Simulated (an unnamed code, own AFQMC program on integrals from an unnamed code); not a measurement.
# The carbon atom (triplet): quantum Monte Carlo beside coupled cluster, cc-pVDZ

Aim: compute the carbon atom (triplet) with auxiliary-field quantum Monte Carlo on the same integrals as coupled cluster, and set the energies side by side.

Computed with the unnamed code, Gaussian basis, and an in-house AFQMC program on its integrals; all values are calculated. Level: cc-pVDZ, frozen cores.

Plan: Full CI; PBE (unrestricted); r2SCAN (unrestricted); PBE0 (unrestricted); B3LYP (unrestricted); wB97M-V (unrestricted); B2PLYP (unrestricted); CCSD(T) on UHF; Full CI; Full CI (quintet); CCSDT(Q) on UHF; Phaseless AFQMC, CISD trial on UHF; Phaseless AFQMC, single-determinant trial on UHF; Free-projection AFQMC, CISD trial on UHF.

## 1. The atom

A free atom, in its lowest state of this spin that the program finds.

1 atom, charge 0, spin multiplicity 3.

## 2. Full CI

in.yaml

```yaml
crystal:
  periodic: [false, false, false]
  atoms:
    - {symbol: C, position_ang: [0.000000, 0.000000, 0.000000]}
basis:
  gaussian: {orbitals: cc-pVDZ}
magnetization: {spin_polarized: false, initial_magnetization: 2}
correlation: {method: fci, electrons: outside_noble_gas}
```

Launch:

```sh
$ dft run in.yaml --threads 1 --pin off --events-out ev --progress --plain --max-ram 15360MiB --backend cuda --devices 0, --max-vram 18GiB
```

The log of the run:

```text
Functional definition: HF
  name "HF"
  cite "Fock, Z. Phys. 61, 126 (1930) doi:10.1007/BF01340294"
  parent pbe
  exchange = exact_x
  correlation = 0
92 factors; integrals over basis functions are off by at most 2.8e-8 eV
mean field evaluation 1: about -1024.8770 eV, gradient 6.7e0 eV
mean field evaluation 2: about -1024.8770 eV, gradient 6.7e0 eV
mean field evaluation 4: about -1025.3886 eV, gradient 7.5e-1 eV
mean field evaluation 8: about -1025.3908 eV, gradient 2.2e-4 eV
mean field evaluation 16: about -1025.3908 eV, gradient 1.1e-6 eV
mean field -1025.39082765 eV, -37.6824178812 hartree, gradient 2.6e-6 eV, S^2 2.000000; 3 other end points of the search recorded, 0 dependent functions left out
mean field evaluation 32: about -1025.2078 eV, gradient 5.9e0 eV
1 core orbitals not correlated: weight in the atoms' cores, before any rotation towards them, 1.000 or more for the frozen orbitals, at most 0.000 for the correlated occupied ones
reference -1025.39082765 eV, -37.6824178812 hartree; 3, 1 occupied and 10, 12 virtual orbitals, 92 factors
state -1027.51994230 eV, -37.7606614015 hartree
Total energy: -1027.51994230 eV, -37.7606614015 hartree
```

Run time: 2.5 s. Hardware: 1 × NVIDIA H100 80GB HBM3 with 1 thread of AMD EPYC 7R13 (Zen 3), shared host.

From the report: 756 determinants, symmetry B2g.

## 3. PBE (unrestricted)

in.yaml

```yaml
crystal:
  periodic: [false, false, false]
  atoms:
    - {symbol: C, position_ang: [0.000000, 0.000000, 0.000000]}
basis:
  gaussian: {orbitals: cc-pVDZ}
magnetization: {spin_polarized: true, initial_magnetization: 2}
hamiltonian: {xc: {name: PBE}}
output: {orbitals: {seedname: orbitals}}
```

Launch:

```sh
$ dft run in.yaml --threads 1 --pin off --events-out ev --progress --plain --max-ram 5120MiB --backend cpu
```

The log of the run:

```text
Functional definition: PBE
  name "PBE"
  cite "Perdew, Burke & Ernzerhof, Phys. Rev. Lett. 77, 3865 (1996) doi:10.1103/PhysRevLett.77.3865"
  parent pbe
  parameter kappa = 0.804
  parameter beta = 0.06672455060314922
  exchange = pbe_x(kappa = kappa, mu = beta*pi^2/3)
  correlation = pbe_c(beta = beta)
71 factors; integrals over basis functions are off by at most 9.1e-5 eV
mean field evaluation 1: about -1028.1209 eV, gradient 4.7e0 eV
mean field evaluation 2: about -1028.2326 eV, gradient 2.5e0 eV
mean field evaluation 4: about -1028.2788 eV, gradient 2.2e-1 eV
mean field evaluation 8: about -1028.2785 eV, gradient 3.2e-5 eV
mean field evaluation 16: about -1028.2785 eV, gradient 2.1e-5 eV
mean field -1028.27850020 eV, -37.7885378903 hartree, gradient 3.3e-5 eV, S^2 2.001967; 2 other end points of the search recorded, 0 dependent functions left out
reference -1028.27851465 eV, -37.7885384213 hartree; 4, 2 occupied and 10, 12 virtual orbitals, 71 factors
Total energy: -1028.27851465 eV, -37.7885384213 hartree
```

It took 0.32 s on 1 thread of AMD EPYC 7R13 (Zen 3), shared host.

From the report: ⟨S²⟩ of the determinant 2.002 (pure triplet: 2.00).

## 4. r2SCAN (unrestricted)

Changes to in.yaml since step 3:

```diff
@@ -7,3 +7,2 @@
 magnetization: {spin_polarized: true, initial_magnetization: 2}
-hamiltonian: {xc: {name: PBE}}
-output: {orbitals: {seedname: orbitals}}
+hamiltonian: {xc: {name: r2SCAN}}
```

The command is unchanged.

The log of the run:

```text
Functional definition: r2SCAN
  name "r2SCAN"
  cite "Furness, Kaplan, Ning, Perdew & Sun, J. Phys. Chem. Lett. 11, 8208 (2020) doi:10.1021/acs.jpclett.0c02405"
  cite "Furness, Kaplan, Ning, Perdew & Sun, J. Phys. Chem. Lett. 11, 9248 (2020) doi:10.1021/acs.jpclett.0c03077"
  parent r2scan
  parameter k0 = 0.174
  parameter k1 = 0.065
  parameter a1 = 4.9479
  exchange = r2scan_x(k0 = k0, k1 = k1, a1 = a1)
  correlation = r2scan_c
71 factors; integrals over basis functions are off by at most 9.1e-5 eV
mean field evaluation 1: about -1029.1950 eV, gradient 4.1e0 eV
mean field evaluation 2: about -1029.2933 eV, gradient 1.3e0 eV
mean field evaluation 4: about -1029.3045 eV, gradient 3.4e-1 eV
mean field evaluation 8: about -1029.3053 eV, gradient 6.3e-5 eV
mean field evaluation 16: about -1029.3053 eV, gradient 1.5e-5 eV
mean field -1029.30532028 eV, -37.8262728320 hartree, gradient 6.2e-5 eV, S^2 2.004548; 1 other end points of the search recorded, 0 dependent functions left out
reference -1029.30532460 eV, -37.8262729910 hartree; 4, 2 occupied and 10, 12 virtual orbitals, 71 factors
Total energy: -1029.30532460 eV, -37.8262729910 hartree
```

It took 0.64 s on 1 thread of AMD EPYC 7R13 (Zen 3), shared host.

From the report: ⟨S²⟩ of the determinant 2.005 (pure triplet: 2.00).

## 5. PBE0 (unrestricted)

Changes to in.yaml since step 4:

```diff
@@ -7,2 +7,3 @@
 magnetization: {spin_polarized: true, initial_magnetization: 2}
-hamiltonian: {xc: {name: r2SCAN}}
+hamiltonian: {xc: {name: PBE0}}
+output: {orbitals: {seedname: orbitals}}
```

The command is unchanged.

The log of the run:

```text
Functional definition: PBE0
  name "PBE0"
  cite "Adamo & Barone, J. Chem. Phys. 110, 6158 (1999) doi:10.1063/1.478522"
  cite "Perdew, Burke & Ernzerhof, Phys. Rev. Lett. 77, 3865 (1996) doi:10.1103/PhysRevLett.77.3865"
  parent pbe
  parameter a = 0.25
  parameter kappa = 0.804
  parameter beta = 0.06672455060314922
  exchange = (1 - a)*pbe_x(kappa = kappa, mu = beta*pi^2/3) + a*exact_x
  correlation = pbe_c(beta = beta)
71 factors; integrals over basis functions are off by at most 9.1e-5 eV
mean field evaluation 1: about -1028.4861 eV, gradient 3.4e0 eV
mean field evaluation 2: about -1028.5584 eV, gradient 8.1e-1 eV
mean field evaluation 4: about -1028.5632 eV, gradient 2.3e-1 eV
mean field evaluation 8: about -1028.5635 eV, gradient 4.2e-5 eV
mean field -1028.56353561 eV, -37.7990127482 hartree, gradient 4.1e-5 eV, S^2 2.002560; 0 other end points of the search recorded, 0 dependent functions left out
reference -1028.56354645 eV, -37.7990131465 hartree; 4, 2 occupied and 10, 12 virtual orbitals, 71 factors
Total energy: -1028.56354645 eV, -37.7990131465 hartree
```

It took 0.2 s on 1 thread of AMD EPYC 7R13 (Zen 3), shared host.

From the report: ⟨S²⟩ of the determinant 2.003 (pure triplet: 2.00).

## 6. B3LYP (unrestricted)

Changes to in.yaml since step 5:

```diff
@@ -7,3 +7,2 @@
 magnetization: {spin_polarized: true, initial_magnetization: 2}
-hamiltonian: {xc: {name: PBE0}}
-output: {orbitals: {seedname: orbitals}}
+hamiltonian: {xc: {name: B3LYP}}
```

Launched as before.

The log of the run, cut to the lines that bear on the results:

```text
Functional definition: B3LYP
  name "B3LYP"
  cite "Stephens, Devlin, Chabalowski & Frisch, J. Phys. Chem. 98, 11623 (1994) doi:10.1021/j100096a001"
  cite "Becke, Phys. Rev. A 38, 3098 (1988) doi:10.1103/PhysRevA.38.3098"
  cite "Lee, Yang & Parr, Phys. Rev. B 37, 785 (1988) doi:10.1103/PhysRevB.37.785"
  cite "Vosko, Wilk & Nusair, Can. J. Phys. 58, 1200 (1980) doi:10.1139/p80-159"
[...]
71 factors; integrals over basis functions are off by at most 9.1e-5 eV
[...]
mean field -1030.00460460 eV, -37.8519710570 hartree, gradient 1.8e-5 eV, S^2 2.002453; 0 other end points of the search recorded, 0 dependent functions left out
reference -1030.00470862 eV, -37.8519748795 hartree; 4, 2 occupied and 10, 12 virtual orbitals, 71 factors
Total energy: -1030.00470862 eV, -37.8519748795 hartree
```

Wall time 0.23 s (1 thread of AMD EPYC 7R13 (Zen 3), shared host).

From the report: ⟨S²⟩ of the determinant 2.002 (pure triplet: 2.00).

## 7. wB97M-V (unrestricted)

Changes to in.yaml since step 6:

```diff
@@ -7,2 +7,3 @@
 magnetization: {spin_polarized: true, initial_magnetization: 2}
-hamiltonian: {xc: {name: B3LYP}}
+hamiltonian: {xc: {name: wB97M-V}}
+output: {orbitals: {seedname: orbitals}}
```

The command is unchanged.

The log of the run, cut to the lines that bear on the results:

```text
Functional definition: wB97M-V
  name "wB97M-V"
  cite "Mardirossian & Head-Gordon, J. Chem. Phys. 144, 214110 (2016) doi:10.1063/1.4952647"
  cite "Becke, J. Chem. Phys. 107, 8554 (1997) doi:10.1063/1.475007"
  cite "Vydrov & Van Voorhis, J. Chem. Phys. 133, 244103 (2010) doi:10.1063/1.3521275"
  # Of w^i u^j: cxij and so on, Table III.
[...]
  gx(w, u) = 1 - cx + cx01*u + cx10*w
  gss(w, u) = css00 + css04*u^4 + css10*w + css20*w^2 + css43*w^4*u^3
  gos(w, u) = cos00 + cos10*w + (cos20 + cos21*u)*w^2 + (cos60 + cos61*u)*w^6
[...]
      + integral(e_c_pw_mod_opposite_spin*gos(b97_w_opposite, b97_u_opposite)) + vv10(b, c)
71 factors; integrals over basis functions are off by at most 9.1e-5 eV
27 factors; integrals over basis functions are off by at most 7.4e-5 eV
[...]
mean field -1029.63569063 eV, -37.8384137187 hartree, gradient 5.5e-5 eV, S^2 2.001367; 0 other end points of the search recorded, 0 dependent functions left out
reference -1029.63570611 eV, -37.8384142876 hartree; 4, 2 occupied and 10, 12 virtual orbitals, 71 factors
Total energy: -1029.63570611 eV, -37.8384142876 hartree
```

Run time: 0.53 s. Hardware: 1 thread of AMD EPYC 7R13 (Zen 3), shared host.

From the report: ⟨S²⟩ of the determinant 2.001 (pure triplet: 2.00).

## 8. B2PLYP (unrestricted)

in.yaml

```yaml
crystal:
  periodic: [false, false, false]
  atoms:
    - {symbol: C, position_ang: [0.000000, 0.000000, 0.000000]}
basis:
  gaussian: {orbitals: cc-pVDZ}
magnetization: {spin_polarized: true, initial_magnetization: 2}
hamiltonian: {xc: {name: B2PLYP}}
correlation: {electrons: outside_noble_gas}
```

The command is unchanged.

The log of the run, cut to the lines that bear on the results:

```text
Functional definition: B2PLYP
  name "B2PLYP"
  cite "Grimme, J. Chem. Phys. 124, 034108 (2006) doi:10.1063/1.2148954"
  cite "Becke, Phys. Rev. A 38, 3098 (1988) doi:10.1103/PhysRevA.38.3098"
  cite "Lee, Yang & Parr, Phys. Rev. B 37, 785 (1988) doi:10.1103/PhysRevB.37.785"
[...]
71 factors; integrals over basis functions are off by at most 9.1e-5 eV
[...]
mean field -1028.55013238 eV, -37.7985201888 hartree, gradient 1.8e-6 eV, S^2 2.003699; 0 other end points of the search recorded, 0 dependent functions left out
1 core orbitals not correlated: weight in the atoms' cores, before any rotation towards them, 1.000 or more for the frozen orbitals, at most 0.000 for the correlated occupied ones
reference -1028.55019848 eV, -37.7985226177 hartree; 3, 1 occupied and 10, 12 virtual orbitals, 71 factors
second order -1.75744622 eV of doubles, -0.00000000 eV of singles
Total energy: -1029.02470896 eV, -37.8159605562 hartree
```

Run time: 0.21 s. Hardware: 1 thread of AMD EPYC 7R13 (Zen 3), shared host.

From the report: ⟨S²⟩ of the determinant 2.004 (pure triplet: 2.00).

## 9. CCSD(T) on UHF

in.yaml

```yaml
crystal:
  periodic: [false, false, false]
  atoms:
    - {symbol: C, position_ang: [0.000000, 0.000000, 0.000000]}
basis:
  gaussian: {orbitals: cc-pVDZ}
magnetization: {spin_polarized: true, initial_magnetization: 2}
correlation: {method: ccsd_t, electrons: outside_noble_gas, hamiltonian_folder: ham}
```

Launch:

```sh
$ dft run in.yaml --threads 1 --pin off --events-out ev --progress --plain --max-ram 15360MiB --backend cuda --devices 0, --max-vram 18GiB
```

The log of the run, cut to the lines that bear on the results:

```text
Functional definition: HF
  name "HF"
  cite "Fock, Z. Phys. 61, 126 (1930) doi:10.1007/BF01340294"
  parent pbe
[...]
71 factors; integrals over basis functions are off by at most 9.1e-5 eV
[...]
mean field -1025.50311346 eV, -37.6865443086 hartree, gradient 3.9e-6 eV, S^2 2.006315; 4 other end points of the search recorded, 0 dependent functions left out
1 core orbitals not correlated: weight in the atoms' cores, before any rotation towards them, 1.000 or more for the frozen orbitals, at most 0.000 for the correlated occupied ones
reference -1025.50311346 eV, -37.6865443086 hartree; 3, 1 occupied and 10, 12 virtual orbitals, 71 factors
second order -1.40859249 eV of doubles, -0.00000000 eV of singles
cycle   1  -1.78902045 eV  change   -3.8e-1 eV  update   4.6e-2
[...]
cycle   9  -1.98387524 eV  change   -7.2e-8 eV  update   1.5e-7
perturbative correction -0.02520518 eV, -0.0009262734 hartree
Total energy: -1027.51219388 eV, -37.7603766523 hartree
```

It took 2.8 s on 1 × NVIDIA H100 80GB HBM3 with 1 thread of AMD EPYC 7R13 (Zen 3), shared host.

From the report: ⟨S²⟩ of the determinant 2.006 (pure triplet: 2.00); correlation -2.0091 eV; T1 0.007; largest double amplitude 0.12.

This run also writes the integrals to the folder ham.

## 10. Full CI

in.yaml

```yaml
hamiltonian:
  integrals:
    folder: ../ham
correlation: {method: fci}
```

The command is unchanged.

The log of the run:

```text
Functional definition: HF
  name "HF"
  cite "Fock, Z. Phys. 61, 126 (1930) doi:10.1007/BF01340294"
  parent pbe
  exchange = exact_x
  correlation = 0
reference -1025.50311346 eV, -37.6865443086 hartree; 3, 1 occupied and 10, 12 virtual orbitals, 71 factors
state -1027.52145286 eV, -37.7607169134 hartree
Total energy: -1027.52145286 eV, -37.7607169134 hartree
```

Run time: 1.7 s. Hardware: 1 × NVIDIA H100 80GB HBM3 with 1 thread of AMD EPYC 7R13 (Zen 3), shared host.

From the report: 471 determinants.

(Continued in part 2 of 2.)
